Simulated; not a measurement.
# ScB (triplet): from Hartree-Fock to the top rungs at distance Sc1–B2 = 2.649 Å, def2-SVP

How much of the correlation energy of ScB (triplet) does each wave-function method recover here?

Computed with an electronic-structure code, Gaussian basis. Level: def2-SVP, core rule «outside noble gas», up to 10 orbitals frozen.

To be run: UHF; CCSD(T) on ROHF; CCSD(T) on UHF; CISD; CCSDT(Q) on ROHF; CCSDT(Q) on UHF; CASSCF and MRCISD+Q, 4 electrons in 4 orbitals; CASSCF and NEVPT2, 4 electrons in 4 orbitals; Full CI.

46 further runs of the same task are left out: 22 for a known fault of the program, 13 that didn't finish, 11 set aside as unsound or not needed.

### Step 1. What is computed

The geometry derives from a PBE0/def2-TZVP stationary point (not a proven minimum). One bond is set to the value named and the two fragments are kept rigid.

2 atoms, charge 0, spin multiplicity 3.

Atoms are counted from 1 here; the program's logs count them from 0.

Bond lengths: Sc1–B2 2.649 Å.

In the tables R marks a restricted open-shell determinant and U an unrestricted one; 'pair' is the active space of 4 electrons in 4 orbitals; energies count from the table's Hartree-Fock row.

### Step 2. UHF

Input file in.yaml:

```yaml
crystal:
  periodic: [false, false, false]
  atoms:
    - {symbol: Sc, position_ang: [0.000000, 0.000000, 0.000000]}
    - {symbol: B, position_ang: [0.000000, 0.000000, 2.649000]}
basis:
  gaussian: {orbitals: def2-SVP}
magnetization: {spin_polarized: true, initial_magnetization: 2}
hamiltonian: {xc: hf}
output: {orbitals: {seedname: orbitals}}
```

Launch:

```bash
dft run in.yaml --threads 1 --pin off --events-out ev --progress --plain --max-ram 2393MiB
```

The log of the run (excerpt; [...] marks lines left out):

```text
Functional definition: HF
  name "HF"
  cite "Fock, Z. Phys. 61, 126 (1930) doi:10.1007/BF01340294"
  parent pbe
[...]
492 factors; integrals over basis functions are off by at most 1.0e-3 eV
[...]
mean field -21338.06179171 eV, -784.1593073878 hartree, gradient 5.2e-6 eV, S^2 2.918994; 14 other end points of the search recorded, 0 dependent functions left out
reference -21338.06179171 eV, -784.1593073878 hartree; 14, 12 occupied and 31, 33 virtual orbitals, 492 factors
Total energy: -21338.06179171 eV, -784.1593073878 hartree
```

Run time: 11 s. Hardware: 1 thread of Arm Neoverse N1, shared host.

From the report: ⟨S²⟩ of the determinant 2.919 (pure triplet: 2.00). The determinant is far from a pure spin state, so its energy mixes those of several spin states (harmless only where they are near-degenerate, as at dissociation).

### Step 3. CCSD(T) on ROHF

Input file in.yaml:

```yaml
crystal:
  periodic: [false, false, false]
  atoms:
    - {symbol: Sc, position_ang: [0.000000, 0.000000, 0.000000]}
    - {symbol: B, position_ang: [0.000000, 0.000000, 2.649000]}
basis:
  gaussian: {orbitals: def2-SVP}
magnetization: {spin_polarized: false, initial_magnetization: 2}
correlation: {method: ccsd_t, electrons: outside_noble_gas}
```

Launched as before.

The log of the run (excerpt; [...] marks lines left out):

```text
Functional definition: HF
  name "HF"
  cite "Fock, Z. Phys. 61, 126 (1930) doi:10.1007/BF01340294"
  parent pbe
[...]
492 factors; integrals over basis functions are off by at most 1.0e-3 eV
[...]
mean field -21337.02860468 eV, -784.1213384645 hartree, gradient 9.6e-7 eV, S^2 2.000000; 53 other end points of the search recorded, 0 dependent functions left out
[...]
determinant -21337.02860468 eV, -784.1213384645 hartree, with singles and doubles -21339.80957076 eV, -784.2235370831 hartree
determinant -21336.99905354 eV, -784.1202524803 hartree, with singles and doubles -21340.24676481 eV, -784.2396036679 hartree
determinant -21336.99726356 eV, -784.1201866997 hartree, with singles and doubles -21340.26946309 eV, -784.2404378145 hartree
determinant -21336.98452781 eV, -784.1197186694 hartree, with singles and doubles -21340.23090753 eV, -784.2390209236 hartree
[...]
determinant -21335.76917323 eV, -784.0750552123 hartree, with singles and doubles -21340.12122065 eV, -784.2349900051 hartree
determinant -21336.98452781 eV, -784.1197186694 hartree, with singles and doubles -21340.23090753 eV, -784.2390209237 hartree
determinant -21336.98452781 eV, -784.1197186694 hartree, with singles and doubles -21340.28152508 eV, -784.2408810842 hartree
unrestricted determinant -21338.06179171 eV, -784.1593073878 hartree, S^2 2.9190
10 core orbitals not correlated: weight in the atoms' cores, before any rotation towards them, 1.000 or more for the frozen orbitals, at most 0.000 for the correlated occupied ones
reference -21335.76917323 eV, -784.0750552123 hartree; 4, 2 occupied and 31, 33 virtual orbitals, 492 factors
second order -2.92823731 eV of doubles, -0.04396452 eV of singles
cycle   1  -4.35204791 eV  change   -4.9e-7 eV  update   4.0e-6
perturbative correction -0.58438246 eV, -0.0214756592 hartree
Total energy: -21340.70560359 eV, -784.2564656822 hartree
```

It took 82 s on 1 thread of Arm Neoverse N1, shared host.

From the report: correlation -4.9364 eV; T1 0.228; largest double amplitude 0.35.

### Step 4. CCSD(T) on UHF

in.yaml: that of step 3 with these lines changed.

```diff
@@ -7,3 +7,3 @@
   gaussian: {orbitals: def2-SVP}
-magnetization: {spin_polarized: false, initial_magnetization: 2}
+magnetization: {spin_polarized: true, initial_magnetization: 2}
 correlation: {method: ccsd_t, electrons: outside_noble_gas}
```

Same command.

The log of the run (excerpt; [...] marks lines left out):

```text
Functional definition: HF
  name "HF"
  cite "Fock, Z. Phys. 61, 126 (1930) doi:10.1007/BF01340294"
  parent pbe
[...]
492 factors; integrals over basis functions are off by at most 1.0e-3 eV
[...]
mean field -21338.06179171 eV, -784.1593073878 hartree, gradient 7.0e-10 eV, S^2 2.918993; 54 other end points of the search recorded, 0 dependent functions left out
determinant -21338.06179171 eV, -784.1593073878 hartree, with singles and doubles -21340.24379626 eV, -784.2394945756 hartree
determinant -21338.06066056 eV, -784.1592658186 hartree, with singles and doubles -21340.23921493 eV, -784.2393262151 hartree
determinant -21337.94280212 eV, -784.1549346009 hartree, with singles and doubles -21340.30810854 eV, -784.2418580084 hartree
determinant -21337.88730301 eV, -784.1528950463 hartree, with singles and doubles -21340.05310060 eV, -784.2324866396 hartree
[...]
determinant -21337.10445993 eV, -784.1241260937 hartree, with singles and doubles -21340.28246852 eV, -784.2409157549 hartree
determinant -21337.05274269 eV, -784.1222255200 hartree, with singles and doubles -21340.28006592 eV, -784.2408274611 hartree
determinant -21337.00907229 eV, -784.1206206623 hartree, with singles and doubles -21340.04895334 eV, -784.2323342305 hartree
10 core orbitals not correlated: weight in the atoms' cores, before any rotation towards them, 1.000 or more for the frozen orbitals, at most 0.000 for the correlated occupied ones
reference -21337.94280212 eV, -784.1549346009 hartree; 4, 2 occupied and 31, 33 virtual orbitals, 492 factors
second order -1.54990858 eV of doubles, -0.00000000 eV of singles
cycle   1  -2.42123430 eV  change    7.1e-7 eV  update   4.7e-6
perturbative correction -0.16123771 eV, -0.0059253766 hartree
WARN: the results are in doubt because among natural orbitals full CI differs from the method by -0.080 eV
Total energy: -21340.52527413 eV, -784.2498386967 hartree
In doubt: among natural orbitals full CI differs from the method by -0.080 eV
```

It took 64 s on 1 thread of Arm Neoverse N1, shared host.

From the report: ⟨S²⟩ of the determinant 2.892 (pure triplet: 2.00); correlation -2.5825 eV; T1 0.086; largest double amplitude 0.17. The determinant is far from a pure spin state, so its energy mixes those of several spin states (harmless only where they are near-degenerate, as at dissociation). Mind the lines of doubt at the end of the log.

### Step 5. CISD

Input file in.yaml:

```yaml
crystal:
  periodic: [false, false, false]
  atoms:
    - {symbol: Sc, position_ang: [0.000000, 0.000000, 0.000000]}
    - {symbol: B, position_ang: [0.000000, 0.000000, 2.649000]}
basis:
  gaussian: {orbitals: def2-SVP}
magnetization: {spin_polarized: false, initial_magnetization: 2}
correlation: {active_space: {ras: {orbitals: [2, 2, 31], electrons: 6, max_holes: 2, max_particles: 2}, fixed_orbitals: true}}
```

Launched as before.

The log of the run (excerpt; [...] marks lines left out):

```text
Functional definition: HF
  name "HF"
  cite "Fock, Z. Phys. 61, 126 (1930) doi:10.1007/BF01340294"
  parent pbe
[...]
492 factors; integrals over basis functions are off by at most 1.0e-3 eV
[...]
mean field -21337.02860468 eV, -784.1213384645 hartree, gradient 9.6e-7 eV, S^2 2.000000; 33 other end points of the search recorded, 0 dependent functions left out
reference -21337.02860468 eV, -784.1213384645 hartree; 14, 12 occupied and 31, 33 virtual orbitals, 492 factors
state -21339.63610156 eV, -784.2171622073 hartree
Total energy: -21339.63610156 eV, -784.2171622073 hartree
```

Run time: 16 s. Hardware: 1 thread of Arm Neoverse N1, shared host.

From the report: 10,463 determinants.

### Step 6. CCSDT(Q) on ROHF

in.yaml: that of step 5 with these lines changed.

```diff
@@ -8,2 +8,2 @@
 magnetization: {spin_polarized: false, initial_magnetization: 2}
-correlation: {active_space: {ras: {orbitals: [2, 2, 31], electrons: 6, max_holes: 2, max_particles: 2}, fixed_orbitals: true}}
+correlation: {method: ccsdt_q, electrons: outside_noble_gas}
```

The command is unchanged.

The log of the run (excerpt; [...] marks lines left out):

```text
Functional definition: HF
  name "HF"
  cite "Fock, Z. Phys. 61, 126 (1930) doi:10.1007/BF01340294"
  parent pbe
[...]
849 factors; integrals over basis functions are off by at most 1.6e-7 eV
[...]
mean field -21337.02862039 eV, -784.1213390420 hartree, gradient 7.6e-7 eV, S^2 2.000000; 52 other end points of the search recorded, 0 dependent functions left out
[...]
determinant -21337.02862039 eV, -784.1213390420 hartree, with singles and doubles -21339.80961369 eV, -784.2235386606 hartree
determinant -21336.99907430 eV, -784.1202532430 hartree, with singles and doubles -21340.24682345 eV, -784.2396058229 hartree
determinant -21336.99728399 eV, -784.1201874505 hartree, with singles and doubles -21340.26952244 eV, -784.2404399956 hartree
determinant -21336.98455624 eV, -784.1197197144 hartree, with singles and doubles -21340.23096239 eV, -784.2390229397 hartree
[...]
determinant -21335.76920911 eV, -784.0750565308 hartree, with singles and doubles -21340.12128091 eV, -784.2349922198 hartree
determinant -21336.98455624 eV, -784.1197197144 hartree, with singles and doubles -21340.23096385 eV, -784.2390229936 hartree
determinant -21336.98455624 eV, -784.1197197144 hartree, with singles and doubles -21340.28158067 eV, -784.2408831272 hartree
unrestricted determinant -21338.06181480 eV, -784.1593082363 hartree, S^2 2.9190
10 core orbitals not correlated: weight in the atoms' cores, before any rotation towards them, 1.000 or more for the frozen orbitals, at most 0.000 for the correlated occupied ones
reference -21335.76920911 eV, -784.0750565308 hartree; 4, 2 occupied and 31, 33 virtual orbitals, 849 factors
second order -2.92832425 eV of doubles, -0.04396436 eV of singles
cycle   1  -3.44348863 eV  change   -4.7e-1 eV  update   1.9e-1
[...]
cycle  48  -4.85468389 eV  change   -1.3e-7 eV  update   3.7e-7
perturbative correction -0.13634514 eV, -0.0050105915 hartree
Total energy: -21340.76023814 eV, -784.2584734647 hartree
```

It took 2.4 min on 1 thread of Arm Neoverse N1, shared host.

From the report: correlation -4.9910 eV; T1 0.222; largest double amplitude 0.44.

### Step 7. CCSDT(Q) on UHF

in.yaml: that of step 6 with these lines changed.

```diff
@@ -7,3 +7,3 @@
   gaussian: {orbitals: def2-SVP}
-magnetization: {spin_polarized: false, initial_magnetization: 2}
+magnetization: {spin_polarized: true, initial_magnetization: 2}
 correlation: {method: ccsdt_q, electrons: outside_noble_gas}
```

The command is unchanged.

The log of the run (excerpt; [...] marks lines left out):

```text
Functional definition: HF
  name "HF"
  cite "Fock, Z. Phys. 61, 126 (1930) doi:10.1007/BF01340294"
  parent pbe
[...]
849 factors; integrals over basis functions are off by at most 1.6e-7 eV
[...]
mean field -21338.06181480 eV, -784.1593082363 hartree, gradient 4.0e-10 eV, S^2 2.918994; 55 other end points of the search recorded, 0 dependent functions left out
determinant -21338.06181480 eV, -784.1593082363 hartree, with singles and doubles -21340.24383711 eV, -784.2394960769 hartree
determinant -21338.06068402 eV, -784.1592666808 hartree, with singles and doubles -21340.23925637 eV, -784.2393277379 hartree
determinant -21337.94282889 eV, -784.1549355847 hartree, with singles and doubles -21340.30815494 eV, -784.2418597137 hartree
determinant -21337.88733305 eV, -784.1528961499 hartree, with singles and doubles -21340.05314846 eV, -784.2324883983 hartree
[...]
determinant -21337.05276367 eV, -784.1222262910 hartree, with singles and doubles -21340.28012965 eV, -784.2408298033 hartree
determinant -21337.00909457 eV, -784.1206214814 hartree, with singles and doubles -21340.04906776 eV, -784.2323384353 hartree
determinant -21336.82937272 eV, -784.1140168252 hartree, with singles and doubles -21339.87277697 eV, -784.2258598683 hartree
[...]
10 core orbitals not correlated: weight in the atoms' cores, before any rotation towards them, 1.000 or more for the frozen orbitals, at most 0.000 for the correlated occupied ones
reference -21337.94282889 eV, -784.1549355847 hartree; 4, 2 occupied and 31, 33 virtual orbitals, 849 factors
second order -1.54992943 eV of doubles, -0.00000000 eV of singles
cycle   1  -1.94785549 eV  change   -4.0e-1 eV  update   8.2e-2
[...]
cycle  71  -2.77817869 eV  change   -6.7e-8 eV  update   1.3e-7
perturbative correction -0.05568889 eV, -0.0020465288 hartree
Total energy: -21340.77669647 eV, -784.2590782973 hartree
```

Run time: 2 min. Hardware: 1 thread of Arm Neoverse N1, shared host.

From the report: ⟨S²⟩ of the determinant 2.892 (pure triplet: 2.00); correlation -2.8339 eV; T1 0.158; largest double amplitude 0.41. The determinant is far from a pure spin state, so its energy mixes those of several spin states (harmless only where they are near-degenerate, as at dissociation).

(Continued in part 2 of 2.)
